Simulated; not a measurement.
# BaCd2As2: one candidate structure

Where does BaCd2As2 go from the start given, structure listed in a database for this formula (P-3m1, No. 164)?

Computed with an electronic-structure code (DFT PBE, scalar-relativistic, plane waves, PAW, unless a step's input says otherwise).

## (1) The structure to begin with

Symmetry: P-3m1, No. 164, trigonal system. The conventional cell has a = 4.560 Å, b = 4.560 Å, c = 7.756 Å, α = 90.00°, β = 90.00°, γ = 120.00°. Around Ba (site symmetry -3m) lie 6 As at 3.34 Å. Cd (site symmetry 3m) is surrounded by 4 As at 2.76 to 2.82 Å. Around As (site symmetry 3m) lie 4 Cd at 2.76 to 2.82 Å and 3 Ba at 3.34 Å.

Structure file:

```cif
data_structure
_symmetry_space_group_name_H-M 'P 1'
_symmetry_Int_Tables_number 1
_cell_length_a 4.5605
_cell_length_b 4.5605
_cell_length_c 7.7563
_cell_angle_alpha 90.000
_cell_angle_beta 90.000
_cell_angle_gamma 120.000
_cell_volume 139.70
loop_
_atom_site_label
_atom_site_type_symbol
_atom_site_fract_x
_atom_site_fract_y
_atom_site_fract_z
_atom_site_occupancy
Ba1 Ba 0.00000 0.00000 0.00000 1
Cd1 Cd 0.66667 0.33333 0.37100 1
Cd2 Cd 0.33333 0.66667 0.62900 1
As1 As 0.66667 0.33333 0.73516 1
As2 As 0.33333 0.66667 0.26484 1
```

## (2) A first look at the start

File input.yaml:

```yaml
crystal:
  lattice:
    - [4.5604509202, 0.0, 0.0]
    - [-2.2802254601, 3.9494663496, 0.0]
    - [0.0, 0.0, 7.75628771]
  atoms:
    - { symbol: Ba, position: [0.0, 0.0, 0.0] }
    - { symbol: Cd, position: [0.66666667, 0.33333333, 0.37100356] }
    - { symbol: Cd, position: [0.33333333, 0.66666667, 0.62899644] }
    - { symbol: As, position: [0.66666667, 0.33333333, 0.73516224] }
    - { symbol: As, position: [0.33333333, 0.66666667, 0.26483776] }
basis:
  ecutwfc: 420
kpoints:
  mp_grid: { grid: [6, 6, 4] }
hamiltonian:
  xc: pbe
scf:
  occupations: { method: gaussian, width: 0.1 }
  lower_state_search: "off"
output:
  forces: true
  stress: true
  eigenvalues: true
```

Command:

```console
$ dft run input.yaml --threads 1 --pin off --max-ram 2560MiB --backend cpu --events-out ev --progress --plain --runs-dir out
```

Log (excerpt; [...] marks lines left out):

```text
[...]
SCF converged after 8 iterations
Free energy (F): -32173.990503 eV
[...]
E sigma→0 (E₀):  -32173.990344 eV
Entropy (-TS):   -0.000319 eV (-0.064 meV/atom)
Fermi energy:    9.902203 eV
[...]
--- Forces (eV/Å), atoms counted from 1 ---
  atom   1  Ba    -0.00000000     0.00000000     0.00000000
  atom   2  Cd    -0.00000000     0.00000000    -0.03731446
  atom   3  Cd     0.00000000    -0.00000000     0.03731446
  atom   4  As     0.00000000     0.00000000     0.15936327
  atom   5  As     0.00000000    -0.00000000    -0.15936327
[...]
--- Stress (GPa, compression-positive) ---
        0.636681       0.000000       0.000000
        0.000000       0.636681       0.000000
        0.000000       0.000000       0.510863
  P = ⅓ Tr σ = 0.5947 GPa (5.947 kbar)
--- Band table (eV; the first three rows and the last of 24) ---
[...]
```

It took 10 s on 1 thread of Arm Neoverse V2, shared host; peak memory 0.46 GiB.

The probe gives pressure 0.6 GPa, largest force 0.16 eV/Å, gap on this mesh 0.23 eV. The gap decides the next run's mesh: 12×12×6 points and a smearing of 0.01 eV.

## (3) Relaxing cell and atoms

input.yaml, as its differences from that of step 2:

```diff
@@ -14,3 +14,3 @@
 kpoints:
-  mp_grid: { grid: [6, 6, 4] }
+  mp_grid: { grid: [12, 12, 6] }
 hamiltonian:
@@ -18,4 +18,3 @@
 scf:
-  occupations: { method: gaussian, width: 0.1 }
-  lower_state_search: "off"
+  occupations: { method: gaussian, width: 0.01 }
 output:
@@ -24 +23,6 @@
   eigenvalues: true
+relax:
+  adjacent_minimum: "off"
+  f_tol: 0.01
+  max_steps: 80
+  cell: { stress_tol: 0.05 }
```

Command:

```console
$ dft run input.yaml --threads 1 --pin off --max-ram 2560MiB --backend cpu --events-out ev --progress --plain --runs-dir out
```

Log:

```text
Warning: RAYON_NUM_THREADS=1 ignored (pool sized by the plan → 1); use --threads N
Engine: dft, aarch64-unknown-linux-gnu
Pseudopotentials: kind: paw
Pseudopotential: Ba, paw, valence charge 10, recommended cutoff 420 eV (normal), Ba.paw
Pseudopotential: Cd, paw, valence charge 20, recommended cutoff 420 eV (normal), Cd.paw
Pseudopotential: As, paw, valence charge 15, recommended cutoff 420 eV (normal), As.paw
Functional definition: PBE
  parameter kappa = 0.804
  parameter beta = 0.06672455060314922
  exchange = pbe_x(kappa = kappa, mu = beta*pi^2/3)
  correlation = pbe_c(beta = beta)
Crystal: 5 atoms, lattice volume = 139.701 Å³
Basis set: ecut = 420 eV, 2731 PW (Γ), exchange–correlation on 64×64×108 points (8 copies of the dense FFT grid, shifted against one another)
Bands: 48, of which v1, the nominal top of the filled ones, is band 40 counted from 1 (39 counted from 0)
Symmetry: 12 space group operations
Space group: P-3m1 (ITA 164), of the structure as read, at distance tolerance 5.2e-5 Å
k-points: 100 of 864
Non-local potential: Ba, projectors of the file, l = 0: 3, l = 1: 2, l = 2: 2, l = 3: 2
Non-local potential: Cd, projectors of the file, l = 0: 3, l = 1: 2, l = 2: 2, l = 3: 1
Non-local potential: As, projectors of the file, l = 0: 2, l = 1: 2, l = 2: 3, l = 3: 1
PAW form: soft (Blöchl's): semilocal exchange-correlation on the pseudo side does not see the compensation charge
PAW one-centre angular grid: Ba, 194 points (default); XC on 64 Gauss nodes
PAW one-centre angular grid: Cd, 590 points (default); XC on 64 Gauss nodes
PAW one-centre angular grid: As, 590 points (default); XC on 64 Gauss nodes
Initial density: superposition of atomic densities (neutral atoms: chi_scale 0, normalization atom), corrected by the library's trained network
Initial wavefunctions: pseudopotential atomic-orbital guess
Functional: x = pbe(κ = 0.804, μ = 0.2195149727645171), c = pbe(β = 0.06672455060314922)
SCF iter   1: F=—  HF=-32174.006715 eV  |F-HF|=—  |Δ(HF+E_count)|=         —  Δρ=1.62e-3  dr2=1.02e-2  ethr=1.77e-3  ⟨swp⟩=7.8  Hψ=19461  notcnv=0
preconditioner: auto → Resta (q_TF=auto, 2.486 Å⁻¹)  ε∞=4.5  [insulator: Δε(μ)=0.220 eV  Ē_g=10.923 eV  σ=0.010 eV  W_gap=1.00  n_scr=36 (ndim 8)  ℏωp=20.4 eV  f_vac=0.055  D(μ)=0.00/eV (n_scr^D=0)  ε∞_Penn≈4.5]
SCF iter   2: F=—  HF=-32174.005638 eV  |F-HF|=—  |Δ(HF+E_count)|=   1.08e-3  Δρ=9.31e-4  dr2=1.89e-3  ethr=1.28e-5  ⟨swp⟩=3.0  Hψ=13926  notcnv=0  defer=255
SCF iter   3: F=—  HF=-32174.005507 eV  |F-HF|=—  |Δ(HF+E_count)|=   1.31e-4  Δρ=4.27e-4  dr2=3.98e-4  ethr=2.36e-6  ⟨swp⟩=2.0  Hψ=7936  notcnv=0  defer=255
SCF iter   4: F=—  HF=-32174.005585 eV  |F-HF|=—  |Δ(HF+E_count)|=   7.72e-5  Δρ=1.11e-4  dr2=3.66e-5  ethr=4.98e-7  ⟨swp⟩=2.0  Hψ=8273  notcnv=0  defer=255
SCF iter   5: F=—  HF=-32174.005607 eV  |F-HF|=—  |Δ(HF+E_count)|=   2.27e-5  Δρ=6.01e-5  dr2=7.60e-6  ethr=4.58e-8  ⟨swp⟩=2.0  Hψ=8030  notcnv=0  defer=255
SCF iter   6: F=—  HF=-32174.005607 eV  |F-HF|=—  |Δ(HF+E_count)|=   4.48e-7  Δρ=1.80e-5  dr2=6.67e-7  ethr=9.50e-9  ⟨swp⟩=2.0  Hψ=8209  notcnv=0  defer=255
SCF iter   7: F=—  HF=-32174.005608 eV  |F-HF|=—  |Δ(HF+E_count)|=   9.46e-7  Δρ=9.71e-6  dr2=1.34e-7  ethr=1.25e-10  ⟨swp⟩=10.7  Hψ=26293  notcnv=0
SCF iter   8: F=-32174.005608 eV  HF=-32174.005608 eV  |F-HF|=2.83e-8  |Δ(HF+E_count)|=   5.73e-8  Δρ=2.77e-6  dr2=1.67e-8  ethr=1.25e-10  ⟨swp⟩=4.1  Hψ=17271  notcnv=0
SCF 1 converged in 8 iterations: F = -32174.005608 eV  dr2 = 1.67e-8
relax step   1: F+E_penalty+E_count = -32174.00560784 eV  Δ(F+E_penalty+E_count) = +0.000e0 eV  max|allowed force component| = 1.556e-1 eV/Å  Δτ_max = 0.0000 Å  P = +0.601 GPa  Ω = 139.701 Å³  (8 SCF iters, dr2 threshold 1.00e-7 eV, accepted)
Crystal: 5 atoms, lattice volume = 141.867 Å³
Basis set: ecut = 420 eV, 2791 PW (Γ), exchange–correlation on 64×64×108 points (8 copies of the dense FFT grid, shifted against one another)
Initial density: handed on by an earlier stage of this run
Initial wavefunctions: those handed on with the density
iter 1 solved again at ethr=1.44e-5 eV; its pass at ethr=3.10e-3 eV (dr2=1.15e-2 eV) is discarded
SCF iter   1: F=—  HF=-32174.010842 eV  |F-HF|=—  |Δ(HF+E_count)|=         —  Δρ=2.31e-3  dr2=1.21e-2  ethr=1.44e-5  ⟨swp⟩=2.9  Hψ=28516  notcnv=0
preconditioner: auto → Resta (q_TF=auto, 2.480 Å⁻¹)  ε∞=4.5  [insulator: Δε(μ)=0.203 eV  Ē_g=10.864 eV  σ=0.010 eV  W_gap=1.00  n_scr=36 (ndim 8)  ℏωp=20.2 eV  f_vac=0.054  D(μ)=0.00/eV (n_scr^D=0)  ε∞_Penn≈4.5]
SCF iter   2: F=—  HF=-32174.008129 eV  |F-HF|=—  |Δ(HF+E_count)|=   2.71e-3  Δρ=1.06e-3  dr2=1.36e-3  ethr=1.44e-5  ⟨swp⟩=3.0  Hψ=6723  notcnv=0
SCF iter   3: F=—  HF=-32174.007884 eV  |F-HF|=—  |Δ(HF+E_count)|=   2.44e-4  Δρ=2.64e-4  dr2=9.28e-5  ethr=1.70e-6  ⟨swp⟩=2.1  Hψ=9452  notcnv=0
SCF iter   4: F=—  HF=-32174.007943 eV  |F-HF|=—  |Δ(HF+E_count)|=   5.83e-5  Δρ=8.79e-5  dr2=1.60e-5  ethr=1.16e-7  ⟨swp⟩=2.0  Hψ=8692  notcnv=0
SCF iter   5: F=—  HF=-32174.007948 eV  |F-HF|=—  |Δ(HF+E_count)|=   5.50e-6  Δρ=3.18e-5  dr2=3.05e-6  ethr=2.00e-8  ⟨swp⟩=2.0  Hψ=8352  notcnv=0
SCF iter   6: F=-32174.007951 eV  HF=-32174.007950 eV  |F-HF|=4.78e-7  |Δ(HF+E_count)|=   2.26e-6  Δρ=1.46e-5  dr2=4.19e-7  ethr=6.25e-10  ⟨swp⟩=5.2  Hψ=24144  notcnv=0
SCF 2 converged in 6 iterations: F = -32174.007951 eV  dr2 = 4.19e-7
relax step   2: F+E_penalty+E_count = -32174.00795095 eV  Δ(F+E_penalty+E_count) = -2.343e-3 eV  max|allowed force component| = 1.230e-1 eV/Å  Δτ_max = 0.0392 Å  P = -0.356 GPa  Ω = 141.867 Å³  energy of the carried Pulay correction = -4.080e-4 eV  (6 SCF iters, dr2 threshold 5.00e-7 eV, accepted)
Crystal: 5 atoms, lattice volume = 141.097 Å³
Basis set: ecut = 420 eV, 2767 PW (Γ), exchange–correlation on 64×64×108 points (8 copies of the dense FFT grid, shifted against one another)
iter 1 solved again at ethr=2.26e-6 eV; its pass at ethr=3.10e-3 eV (dr2=1.81e-3 eV) is discarded
SCF iter   1: F=—  HF=-32174.012086 eV  |F-HF|=—  |Δ(HF+E_count)|=         —  Δρ=9.86e-4  dr2=1.89e-3  ethr=2.26e-6  ⟨swp⟩=2.9  Hψ=23785  notcnv=0
preconditioner: auto → Resta (q_TF=auto, 2.482 Å⁻¹)  ε∞=4.5  [insulator: Δε(μ)=0.222 eV  Ē_g=10.862 eV  σ=0.010 eV  W_gap=1.00  n_scr=36 (ndim 8)  ℏωp=20.3 eV  f_vac=0.050  D(μ)=0.00/eV (n_scr^D=0)  ε∞_Penn≈4.5]
SCF iter   2: F=—  HF=-32174.011648 eV  |F-HF|=—  |Δ(HF+E_count)|=   4.38e-4  Δρ=4.60e-4  dr2=2.32e-4  ethr=2.26e-6  ⟨swp⟩=2.1  Hψ=6158  notcnv=0
SCF iter   3: F=—  HF=-32174.011620 eV  |F-HF|=—  |Δ(HF+E_count)|=   2.76e-5  Δρ=1.09e-4  dr2=1.43e-5  ethr=2.90e-7  ⟨swp⟩=2.0  Hψ=9001  notcnv=0
SCF iter   4: F=—  HF=-32174.011624 eV  |F-HF|=—  |Δ(HF+E_count)|=   4.09e-6  Δρ=3.66e-5  dr2=2.48e-6  ethr=1.78e-8  ⟨swp⟩=2.0  Hψ=8512  notcnv=0
SCF iter   5: F=-32174.011625 eV  HF=-32174.011625 eV  |F-HF|=2.07e-7  |Δ(HF+E_count)|=   3.73e-7  Δρ=1.21e-5  dr2=4.46e-7  ethr=6.25e-10  ⟨swp⟩=6.7  Hψ=21791  notcnv=0
SCF 3 converged in 5 iterations: F = -32174.011625 eV  dr2 = 4.46e-7
relax step   3: F+E_penalty+E_count = -32174.01162502 eV  Δ(F+E_penalty+E_count) = -3.674e-3 eV  max|allowed force component| = 1.165e-2 eV/Å  Δτ_max = 0.0174 Å  P = -0.013 GPa  Ω = 141.097 Å³  energy of the carried Pulay correction = -2.636e-4 eV  (5 SCF iters, dr2 threshold 5.00e-7 eV, accepted)
Crystal: 5 atoms, lattice volume = 141.039 Å³
iter 1 solved again at ethr=7.18e-9 eV; its pass at ethr=3.10e-3 eV (dr2=5.75e-6 eV) is discarded
SCF iter   1: F=—  HF=-32174.011659 eV  |F-HF|=—  |Δ(HF+E_count)|=         —  Δρ=7.27e-5  dr2=4.95e-6  ethr=7.18e-9  ⟨swp⟩=3.0  Hψ=25710  notcnv=0
preconditioner: auto → Resta (q_TF=auto, 2.482 Å⁻¹)  ε∞=4.5  [insulator: Δε(μ)=0.219 eV  Ē_g=10.871 eV  σ=0.010 eV  W_gap=1.00  n_scr=36 (ndim 8)  ℏωp=20.3 eV  f_vac=0.051  D(μ)=0.00/eV (n_scr^D=0)  ε∞_Penn≈4.5]
SCF iter   2: F=—  HF=-32174.011672 eV  |F-HF|=—  |Δ(HF+E_count)|=   1.28e-5  Δρ=3.73e-5  dr2=1.57e-6  ethr=6.19e-9  ⟨swp⟩=2.2  Hψ=7343  notcnv=0
SCF iter   3: F=—  HF=-32174.011672 eV  |F-HF|=—  |Δ(HF+E_count)|=   2.75e-7  Δρ=9.15e-6  dr2=2.35e-7  ethr=1.96e-9  ⟨swp⟩=2.1  Hψ=7219  notcnv=0
SCF iter   4: F=—  HF=-32174.011672 eV  |F-HF|=—  |Δ(HF+E_count)|=   1.07e-7  Δρ=3.79e-6  dr2=3.53e-8  ethr=2.93e-10  ⟨swp⟩=2.0  Hψ=8480  notcnv=0
SCF iter   5: F=-32174.011672 eV  HF=-32174.011672 eV  |F-HF|=7.09e-9  |Δ(HF+E_count)|=   2.41e-8  Δρ=1.69e-6  dr2=4.20e-9  ethr=1.06e-11  ⟨swp⟩=5.0  Hψ=18072  notcnv=0
SCF 4 converged in 5 iterations: F = -32174.011672 eV  dr2 = 4.20e-9
relax step   4: F+E_penalty+E_count = -32174.01167234 eV  Δ(F+E_penalty+E_count) = -4.732e-5 eV  max|allowed force component| = 2.981e-3 eV/Å  Δτ_max = 0.0023 Å  P = +0.009 GPa  Ω = 141.039 Å³  energy of the carried Pulay correction = -2.528e-4 eV  (5 SCF iters, dr2 threshold 8.48e-9 eV, accepted)
Initial wavefunctions: pseudopotential atomic-orbital guess (no wavefunctions were taken with the density)
iter 1 solved again at ethr=1.12e-6 eV; its pass at ethr=3.10e-3 eV (dr2=8.97e-4 eV) is discarded
SCF iter   1: F=—  HF=-32174.011916 eV  |F-HF|=—  |Δ(HF+E_count)|=         —  Δρ=1.99e-5  dr2=8.47e-8  ethr=1.12e-6  ⟨swp⟩=3.7  Hψ=34970  notcnv=0
eigensolver tolerance schedule: the retry pair's looser diagonalisation over-reported the residual by 10583.03 of it (diagonalisation noise at an unbounded share of the residual, at the tolerance the schedule requests for it); recorded, not acted on — ethr = c·dr2/N_el stays at c = 1.0e-1
preconditioner: auto → Resta (q_TF=auto, 2.482 Å⁻¹)  ε∞=4.5  [insulator: Δε(μ)=0.219 eV  Ē_g=10.871 eV  σ=0.010 eV  W_gap=1.00  n_scr=36 (ndim 8)  ℏωp=20.3 eV  f_vac=0.052  D(μ)=0.00/eV (n_scr^D=0)  ε∞_Penn≈4.5]
SCF iter   2: F=—  HF=-32174.011931 eV  |F-HF|=—  |Δ(HF+E_count)|=   1.46e-5  Δρ=9.65e-6  dr2=2.55e-8  ethr=1.06e-10  ⟨swp⟩=3.8  Hψ=9609  notcnv=0
SCF iter   3: F=—  HF=-32174.011931 eV  |F-HF|=—  |Δ(HF+E_count)|=   5.00e-7  Δρ=2.61e-6  dr2=2.45e-9  ethr=3.19e-11  ⟨swp⟩=2.0  Hψ=7394  notcnv=0
SCF iter   4: F=—  HF=-32174.011931 eV  |F-HF|=—  |Δ(HF+E_count)|=   2.88e-8  Δρ=3.59e-7  dr2=3.03e-10  ethr=3.06e-12  ⟨swp⟩=2.0  Hψ=8618  notcnv=0
SCF iter   5: F=—  HF=-32174.011931 eV  |F-HF|=—  |Δ(HF+E_count)|=  4.80e-10  Δρ=1.75e-7  dr2=9.94e-11  ethr=1.00e-12  ⟨swp⟩=5.0  Hψ=18021  notcnv=0
SCF iter   6: F=-32174.011931 eV  HF=-32174.011931 eV  |F-HF|=1.09e-11  |Δ(HF+E_count)|=  1.96e-10  Δρ=5.64e-8  dr2=1.27e-11  ethr=1.00e-12  ⟨swp⟩=4.0  Hψ=17167  notcnv=0
SCF 5 converged in 6 iterations: F = -32174.011931 eV  dr2 = 1.27e-11
relax step   5: F+E_penalty+E_count = -32174.01193149 eV  Δ(F+E_penalty+E_count) = -2.591e-4 eV  max|allowed force component| = 2.963e-3 eV/Å  Δτ_max = 0.0000 Å  P = +0.008 GPa  Ω = 141.039 Å³  stress off target by 1.79e-2 GPa  SCF on the basis re-selected at this cell (its energy is not comparable with the rows above)  (6 SCF iters)
basis re-selected at this cell: Δ(F+E_penalty+E_count) = -2.591e-4 eV, ΔP = -0.001 GPa vs the last step (what re-selecting the basis moved, of the pressure what is left beyond the Pulay correction that the steps carried, after the strain that the cell walked since its last selection, with what the two solves' SCF thresholds leave and, on support functions, any second-order correction that the steps lacked; it is no measure of the basis error at this ecutwfc). This SCF's stress stands 1.79e-2 GPa from its target on what of the cell is left free (relax.cell.stress_tol is 5.00e-2 GPa) and its largest allowed force component is 2.96e-3 eV/Å (relax.f_tol is 1.00e-2 eV/Å): within both
SCF converged after 6 iterations
Free energy (F): -32174.011931 eV
Harris-Foulkes:  -32174.011931 eV  (|F-HF|=1.09e-11)
Internal energy: -32174.011931 eV  (E = F + TS)
E sigma→0 (E₀):  -32174.011931 eV
Fermi energy:    9.719494 eV
--- Per-component energies (eV) ---
  E_band       = -1464.106743
  E_kinetic    = 1384.088498
  E_local      = -12537.947290  (includes V_loc(G=0)·N_el)
  E_nonlocal   = -1218.391974
  E_hartree    = 6148.841179
  E_xc         = -680.810488
  E_vxc        = -738.563426  (∫ρ·V_xc dr)
  E_paw        = -17062.047542  (= ΣΔE_a)
  E_vpaw       = -650.974918  (= ΣTr[D̂ρ^β])
  E_aug_tail   = 0.000039  (compensation charges beyond the density's cutoff)
  E_ewald      = -8207.744354
  E_smearing   = -0.000000  (= −TS)
  E_closure    = -0.000000  (closes the sum)
  Σ components = -32174.011931   (vs F -32174.011931, Δ=0.00e0)
--- Forces (eV/Å), atoms counted from 1 ---
  atom   1  Ba     0.00000000     0.00000000     0.00000000
  atom   2  Cd     0.00000000    -0.00000000     0.00296273
  atom   3  Cd    -0.00000000     0.00000000    -0.00296273
  atom   4  As     0.00000000    -0.00000000    -0.00014196
  atom   5  As    -0.00000000     0.00000000     0.00014196
  max |Σ_I F_I| component: 4.34e-19 eV/Å
--- Stress (GPa, compression-positive) ---
        0.017872      -0.000000       0.000000
        0.000000       0.017872      -0.000000
        0.000000      -0.000000      -0.010476
  P = ⅓ Tr σ = 0.0084 GPa (0.084 kbar)
--- Band table (eV; the first three rows and the last of 100) ---
  k-point 0: bands = ["-92.8160", "-92.8155", "-53.8828", "-53.8790", "-53.8733", "-53.8733", "-53.8701", "-53.8701", "-25.1355", "-25.1355", "-25.1355", "-25.1355", "-25.1239", "-25.1239", "-25.1238", "-25.1238", "-25.1221", "-25.1221", "-18.0061", "-3.5584", "-3.1310", "-3.1310", "-1.1936", "-0.5477", "1.0117", "1.0117", "1.0200", "1.0200", "1.2799", "1.2799", "1.3648", "1.5069", "1.5069", "1.6056", "5.4158", "8.4998", "8.4998", "9.4735", "9.6100", "9.6100", "9.8286", "10.0724", "11.7051", "12.3690", "12.3690", "13.0803", "13.0803", "14.1642"]
  k-point 1: bands = ["-92.8160", "-92.8155", "-53.8828", "-53.8790", "-53.8733", "-53.8733", "-53.8701", "-53.8701", "-25.1355", "-25.1355", "-25.1354", "-25.1354", "-25.1239", "-25.1239", "-25.1238", "-25.1238", "-25.1221", "-25.1221", "-18.0061", "-3.5654", "-3.1311", "-3.1311", "-1.1454", "-0.5707", "1.0106", "1.0106", "1.0221", "1.0221", "1.2806", "1.2806", "1.3647", "1.5052", "1.5052", "1.5484", "5.5404", "8.5532", "8.5532", "8.9222", "9.4998", "9.4998", "9.9222", "10.5147", "11.8275", "12.4000", "12.4000", "13.1635", "13.1635", "14.2955"]
  k-point 2: bands = ["-92.8160", "-92.8155", "-53.8828", "-53.8790", "-53.8733", "-53.8733", "-53.8701", "-53.8701", "-25.1355", "-25.1355", "-25.1354", "-25.1354", "-25.1239", "-25.1239", "-25.1238", "-25.1238", "-25.1221", "-25.1220", "-18.0060", "-3.5790", "-3.1311", "-3.1311", "-1.0286", "-0.6364", "1.0087", "1.0087", "1.0260", "1.0260", "1.2820", "1.2820", "1.3651", "1.4369", "1.5015", "1.5015", "5.8188", "8.3270", "8.7071", "8.7071", "9.2440", "9.2440", "9.9138", "10.9783", "12.3010", "12.3822", "12.3822", "13.5404", "13.5404", "14.1454"]
  k-point 99: bands = ["-92.8158", "-92.8158", "-53.8814", "-53.8814", "-53.8738", "-53.8713", "-53.8713", "-53.8697", "-25.1355", "-25.1355", "-25.1354", "-25.1354", "-25.1239", "-25.1239", "-25.1239", "-25.1238", "-25.1220", "-25.1220", "-17.9791", "-3.4601", "-3.4601", "-3.2867", "-0.6685", "-0.6685", "1.0816", "1.1662", "1.2080", "1.2080", "1.2568", "1.2945", "1.2945", "1.4442", "1.8252", "1.8252", "5.5350", "5.5350", "6.9581", "7.6068", "8.0559", "8.0559", "11.7944", "11.7944", "13.4293", "13.5056", "13.5056", "13.9862", "14.6661", "14.6661"]
--- Relaxed structure (4 steps of the walk, 4 accepted, 1 SCFs on fresh bases) ---
  F+E_penalty+E_count = -32174.01193149 eV   max|allowed force component| = 2.963e-3 eV/Å   (the final SCF, on the basis selected at the relaxed cell)
  cell:  # Å, volume = 141.0395 Å³
    - [4.583173165101889, -3.611106411099002e-33, 1.805553205549501e-33]
    - [-2.2915865825509445, 3.969144390921367, -1.966663592945828e-32]
    - [2.3031258941851462e-33, -3.685001430696234e-32, 7.75313820668623]
  atoms:
    - { symbol: Ba, position: [6.780466683561856e-34, -9.102670870672242e-35, -1.7962198460581261e-19] }
    - { symbol: Cd, position: [0.6666666666666665, 0.33333333333333326, 0.369996362875115] }
    - { symbol: Cd, position: [0.33333333333333326, 0.6666666666666665, 0.630003637124885] }
    - { symbol: As, position: [0.6666666666666665, 0.33333333333333326, 0.7379517867172943] }
    - { symbol: As, position: [0.33333333333333326, 0.6666666666666665, 0.2620482132827057] }
```

Wall time 3.1 min (1 thread of Arm Neoverse V2, shared host); peak memory 0.74 GiB.

The steps of the relaxation:

| step | energy from step 1 (eV/cell) | largest force component (eV/Å) | pressure (GPa) | volume (Å³) |
| --- | --- | --- | --- | --- |
| 1 | 0.0000 | 0.1556 | 0.60 | 139.70 |
| 2 | -0.0023 | 0.1230 | -0.36 | 141.87 |
| 3 | -0.0060 | 0.0116 | -0.01 | 141.10 |
| 4 | -0.0061 | 0.0030 | 0.01 | 141.04 |
| 5 | -0.0063 | 0.0030 | 0.01 | 141.04 |

Step 1 is the start. Step 5 repeats the geometry before it on a plane-wave basis chosen anew for that cell, so its energy need not be comparable with the rows above.

|  | before | after | change |
| --- | --- | --- | --- |
| a (Å) | 4.560 | 4.583 | +0.5 % |
| b (Å) | 4.560 | 4.583 | +0.5 % |
| c (Å) | 7.756 | 7.753 | 0.0 % |
| volume (Å³/atom) | 27.94 | 28.21 | +1.0 % |
| shortest distance (Å) | 2.759 | 2.775 | +0.6 % |
| space group (0.01 Å) | P-3m1 | P-3m1 | same |

Forces and stress were held to the start's 12 operations: a distortion of lower symmetry was not tested.

(Continued in part 2 of 2.)
